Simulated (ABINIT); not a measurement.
# TaN (Fm-3m) in ABINIT: positron lifetime with PBEsol

Aim: the positron lifetime of TaN with PBEsol.

Everything below comes from runs of ABINIT 10.8.3 (patched build). Logs are shortened: lines on timing, memory, paths and dates and some standing lists are left out, and cuts for length are marked. The log counts tension as positive stress, the text compression.

## 1. The structure

The structure is cubic, space group Fm-3m (No. 225). Conventional cell: a = 4.423 Å, b = 4.423 Å, c = 4.423 Å, α = 90.00°, β = 90.00°, γ = 90.00°. Ta (site symmetry m-3m) has 6 N at 2.21 Å as nearest neighbours. N (site symmetry m-3m) has 6 Ta at 2.21 Å as nearest neighbours.

The cell comes from a database or a generator and needn't be the stable form of this composition.

## 2. Positron lifetime, PBEsol

Input file run.abi:

```
ndtset 2

pp_dirpath "./"
pseudos "Ta.GGA_PBE-JTH.xml, N.GGA_PBE-JTH.xml"

acell 3*1.0 Angstrom
rprim
     0.0000000000     2.2113230000     2.2113230000
     2.2113230000     0.0000000000     2.2113230000
     2.2113230000     2.2113230000     0.0000000000
ntypat 2
znucl 73 7
natom 2
typat 1 2
xred
            1/2            1/2            1/2
            0.0            0.0            0.0

ecut 22.0
pawecutdg 44.0

ixc -116133

nstep 80

iomode 3
prteig 0
prtebands 0
prtwf 0

kptopt1 1
ngkpt1 7 7 7
nshiftk1 1
shiftk1 0.0 0.0 0.0
nband1 13
occopt1 3
tsmear1 0.05 eV
tolvrs1 1.0e-10
prtden1 1

positron2 1
ixcpositron2 3
getden2 1
kptopt2 0
nkpt2 1
kpt2 0.0 0.0 0.0
nband2 1
occopt2 2
occ2 1.0
posocc2 1.0
toldfe2 1.0e-7
nline2 10
nnsclo2 2
optforces2 0
optstress2 0
prtden2 0
```

Potentials or basis: JTH PAW PBE v2.0.

The run is started by

```console
$ abinit run.abi > log 2>&1
```

run.abo:

```text
.Version 10.8.3 of ABINIT
 DATASET    1 : space group Fm -3 m (#225); Bravais cF (face-center cubic)
================================================================================
 Values of the parameters that define the memory need for DATASET  1.
     intxc =       0    ionmov =       0      iscf =      17    lmnmax =      18
     lnmax =       6     mgfft =      27  mpssoang =       3    mqgrid =    3001
     natom =       2  nloc_mem =       2    nspden =       1   nspinor =       1
    nsppol =       1      nsym =      48    n1xccc =       1    ntypat =       2
    occopt =       3   xclevel =       2
       mpw =         726          nfft =       19683          nkpt =          20
 PAW method is used; the additional fine FFT grid is defined by:
   mgfftf=        36    nfftf =     46656
================================================================================
================================================================================

 DATASET    2 : space group Fm -3 m (#225); Bravais cF (face-center cubic)
================================================================================
 Values of the parameters that define the memory need for DATASET  2.
     intxc =       0    ionmov =       0      iscf =      17    lmnmax =      18
     lnmax =       6     mgfft =      27  mpssoang =       3    mqgrid =    3001
     natom =       2  nloc_mem =       2    nspden =       1   nspinor =       1
    nsppol =       1      nsym =      48    n1xccc =       1    ntypat =       2
    occopt =       2   xclevel =       2
       mpw =         363          nfft =       19683          nkpt =           1
 PAW method is used; the additional fine FFT grid is defined by:
   mgfftf=        36    nfftf =     46656
================================================================================
================================================================================

--------------------------------------------------------------------------------
------------- Echo of variables that govern the present computation ------------
--------------------------------------------------------------------------------
 -outvars: echo values of preprocessed input variables --------
            acell      1.8897261259E+00  1.8897261259E+00  1.8897261259E+00 Bohr
              amu      1.80947900E+02  1.40067400E+01
             ecut      2.20000000E+01 Hartree
           getden1          0
           getden2          1
              ixc     -116133
      ixcpositron1          1
      ixcpositron2          3
           jdtset        1    2
           kptopt1          1
           kptopt2          0
         kptrlatt        7    0    0      0    7    0      0    0    7
          kptrlen1     4.13679584E+01
          kptrlen2     3.00000000E+01
            natom           2
            nband1         13
            nband2          1
           ndtset           2
            ngfft          27      27      27
          ngfftdg          36      36      36
             nkpt1         20
             nkpt2          1
            nline1          4
            nline2         10
           nnsclo1          0
           nnsclo2          2
            nstep          80
             nsym          48
           ntypat           2
           occopt1          3
           occopt2          2
        optforces1          2
        optforces2          0
        optstress1          1
        optstress2          0
        pawecutdg      4.40000000E+01 Hartree
         positron1          0
         positron2          1
           prtden1          1
           prtden2          0
        prtebands           0
           prteig           0
            prtwf           0
            rprim      0.0000000000E+00  2.2113230000E+00  2.2113230000E+00
                       2.2113230000E+00  0.0000000000E+00  2.2113230000E+00
                       2.2113230000E+00  2.2113230000E+00  0.0000000000E+00
           shiftk1     0.00000000E+00  0.00000000E+00  0.00000000E+00
           shiftk2     5.00000000E-01  5.00000000E-01  5.00000000E-01
          spgroup         225
           toldfe1     0.00000000E+00 Hartree
           toldfe2     1.00000000E-07 Hartree
           tolvrs1     1.00000000E-10
           tolvrs2     0.00000000E+00
           tsmear1     1.83746611E-03 Hartree
           tsmear2     1.00000000E-02 Hartree
            typat      1  2
           useylm           1
           xangst      2.2113230000E+00  2.2113230000E+00  2.2113230000E+00
                       0.0000000000E+00  0.0000000000E+00  0.0000000000E+00
            xcart      4.1787948459E+00  4.1787948459E+00  4.1787948459E+00
                       0.0000000000E+00  0.0000000000E+00  0.0000000000E+00
             xred      5.0000000000E-01  5.0000000000E-01  5.0000000000E-01
                       0.0000000000E+00  0.0000000000E+00  0.0000000000E+00
[... 309 lines left out ...]
 ------------------------------------------------
 Atom  Sphere_radius  Integrated_density
    1        2.41973          0.24351093
    2        1.20497          0.01380239

--------------------------------------------------------------------------------
 Results for electron-positron annihilation:

2 computations of positron lifetime have been performed (with different enhancement factors).

########## Lifetime computation 1

 # Zero-positron density limit of Arponen and Pajanne provided by Boronski & Nieminen
   + GGA corrections
   Ref.: Boronski and R.M. Nieminen, Phys. Rev. B 34, 3820 (1986)
         B. Barbiellini, M.J. Puska, T. Torsti and R.M.Nieminen, Phys. Rev. B 51, 7341 (1995)
 # Enhancement factor of Boronski & Nieminen
   Ref.: Boronski and R.M. Nieminen, Phys. Rev. B 34, 3820 (1986)

 Positron lifetime                         (ps)   =  1.08848840E+02
 Positron lifetime with IPM for core elec. (ps)   =  1.11150853E+02
 Annihilation rate                         (ns-1) =  9.18705244E+00
 Annihilation rate with IPM for core elec. (ns-1) =  8.99678202E+00

 Annihilation rate core/valence decomposition:
   Core    contribution to ann.rate          (ns-1) =  5.34214384E-01
   Valence contribution to ann.rate          (ns-1) =  8.65283805E+00
   Core    contribution to ann.rate with IPM (ns-1) =  3.25884234E-01
   Valence contribution to ann.rate with IPM (ns-1) =  8.67089779E+00

 Annihilation rate PAW decomposition:
   Plane-wave contribution to ann.rate          (ns-1) =  9.41887741E+00
   Plane-wave valence contribution to ann.rate  (ns-1) =  8.40589721E+00
   On-site core contribution to ann.rate        (ns-1) = -4.78765817E-01
   On-site valence contribution to ann.rate     (ns-1) =  2.46940845E-01
   Plane-wave contribution to ann.rate with IPM (ns-1) =  9.07486393E+00
   Plane-wave core contrb. to ann.rate with IPM (ns-1) =  5.35520663E-01

########## Lifetime computation 2

 # Zero-positron density limit of Arponen and Pajanne provided by Boronski & Nieminen
   + GGA corrections
   Ref.: Boronski and R.M. Nieminen, Phys. Rev. B 34, 3820 (1986)
         B. Barbiellini, M.J. Puska, T. Torsti and R.M.Nieminen, Phys. Rev. B 51, 7341 (1995)
 # Enhancement factor of Boronski & Nieminen IN THE RPA LIMIT
   Ref.: Boronski and R.M. Nieminen, Phys. Rev. B 34, 3820 (1986)

 Positron lifetime                         (ps)   =  1.02258169E+02
 Positron lifetime with IPM for core elec. (ps)   =  1.04286415E+02
 Annihilation rate                         (ns-1) =  9.77916984E+00
 Annihilation rate with IPM for core elec. (ns-1) =  9.58897668E+00

 Annihilation rate core/valence decomposition:
   Core    contribution to ann.rate          (ns-1) =  5.40076965E-01
   Valence contribution to ann.rate          (ns-1) =  9.23909288E+00
   Core    contribution to ann.rate with IPM (ns-1) =  3.25884234E-01
   Valence contribution to ann.rate with IPM (ns-1) =  9.26309245E+00

 Annihilation rate PAW decomposition:
   Plane-wave contribution to ann.rate          (ns-1) =  1.00154123E+01
   Plane-wave valence contribution to ann.rate  (ns-1) =  8.99463110E+00
   On-site core contribution to ann.rate        (ns-1) = -4.80704251E-01
   On-site valence contribution to ann.rate     (ns-1) =  2.44461783E-01
   Plane-wave contribution to ann.rate with IPM (ns-1) =  9.67278149E+00
   Plane-wave core contrb. to ann.rate with IPM (ns-1) =  5.35520663E-01

      (*) IPM=Independent particle Model

================================================================================

 ----iterations are completed or convergence reached----

 Mean square residual over all n,k,spin=   60.535E-22; max=  60.535E-22
 reduced coordinates (array xred) for    2 atoms
       0.500000000000      0.500000000000      0.500000000000
       0.000000000000      0.000000000000      0.000000000000
 rms dE/dt=  0.0000E+00; max dE/dt=  0.0000E+00; dE/dt below (all hartree)
    1       0.000000000000      0.000000000000      0.000000000000
    2       0.000000000000      0.000000000000      0.000000000000

 cartesian coordinates (angstrom) at end:
    1      2.21132300000000     2.21132300000000     2.21132300000000
    2      0.00000000000000     0.00000000000000     0.00000000000000
 length scales=  1.889726125908  1.889726125908  1.889726125908 bohr
              =  1.000000000000  1.000000000000  1.000000000000 angstroms
 Fermi (or HOMO) energy (hartree) =  -0.19106   Average Vxc (hartree)=  -0.34860
 Eigenvalues (hartree) for nkpt=   1  k points:
 kpt#   1, nband=  1, wtk=  1.00000, kpt=  0.0000  0.0000  0.0000 (reduced coord)
  -0.19106

--- !EnergyTerms
iteration_state     : {dtset: 2, }
comment             : Components of total free energy in Hartree
kinetic             :  1.13106369482385E-01
local_psp           : -3.97036736968329E-01
PAW spherical_terms :  6.16851219552524E-02
positronic          : -2.22245245530693E-01
electronic          : -6.90965631053138E+01
electron_positron_interaction:  3.12053943636594E-02
total_energy        : -6.92876029564809E+01
total_energy_eV     : -1.88541172610698E+03
...

--- !EnergyTermsDC
iteration_state     : {dtset: 2, }
comment             : '"Double-counting" decomposition of free energy'
band_energy         : -1.91060326587484E-01
PAW spherical_terms :  0.00000000000000E+00
electron_positron_dc: -3.11939883951925E-02
positronic          : -2.22254314982684E-01
electronic          : -6.90965631053138E+01
electron_positron_interaction:  3.12053943636594E-02
total_energy_dc     : -6.92876120259329E+01
total_energy_dc_eV  : -1.88541197289934E+03
...

== END DATASET(S) ==============================================================
================================================================================

 -outvars: echo values of variables after computation  --------
            acell      1.8897261259E+00  1.8897261259E+00  1.8897261259E+00 Bohr
           etotal1    -6.9096563105E+01
           etotal2    -6.9287612026E+01
            fcart1    -0.0000000000E+00 -0.0000000000E+00 -0.0000000000E+00
                      -0.0000000000E+00 -0.0000000000E+00 -0.0000000000E+00
            fcart2     9.9999999999E+99  9.9999999999E+99  9.9999999999E+99
                       9.9999999999E+99  9.9999999999E+99  9.9999999999E+99
            rprim      0.0000000000E+00  2.2113230000E+00  2.2113230000E+00
                       2.2113230000E+00  0.0000000000E+00  2.2113230000E+00
                       2.2113230000E+00  2.2113230000E+00  0.0000000000E+00
           strten1     4.2629056944E-04  4.2629056944E-04  4.2629056944E-04
                       0.0000000000E+00  0.0000000000E+00  0.0000000000E+00
           strten2     9.9999999999E+99  9.9999999999E+99  9.9999999999E+99
                       9.9999999999E+99  9.9999999999E+99  9.9999999999E+99
           xangst      2.2113230000E+00  2.2113230000E+00  2.2113230000E+00
                       0.0000000000E+00  0.0000000000E+00  0.0000000000E+00
             xred      5.0000000000E-01  5.0000000000E-01  5.0000000000E-01
                       0.0000000000E+00  0.0000000000E+00  0.0000000000E+00
 Calculation completed.
```

Run time: 15 s. Hardware: 1 thread of Arm Neoverse V1, shared host; peak memory 0.08 GiB.

Results:

```
Free energy                                               : -1880.2133 eV
Band gap on the k mesh                                    : none (metal or under the smearing width)
Positron lifetime, one positron a cell                    : 109 ps
Positron lifetime, core in the independent-particle model : 104 ps
Positron lifetime                                         : 102 ps
```

Caveat: the PAW basis is incomplete for the positron.
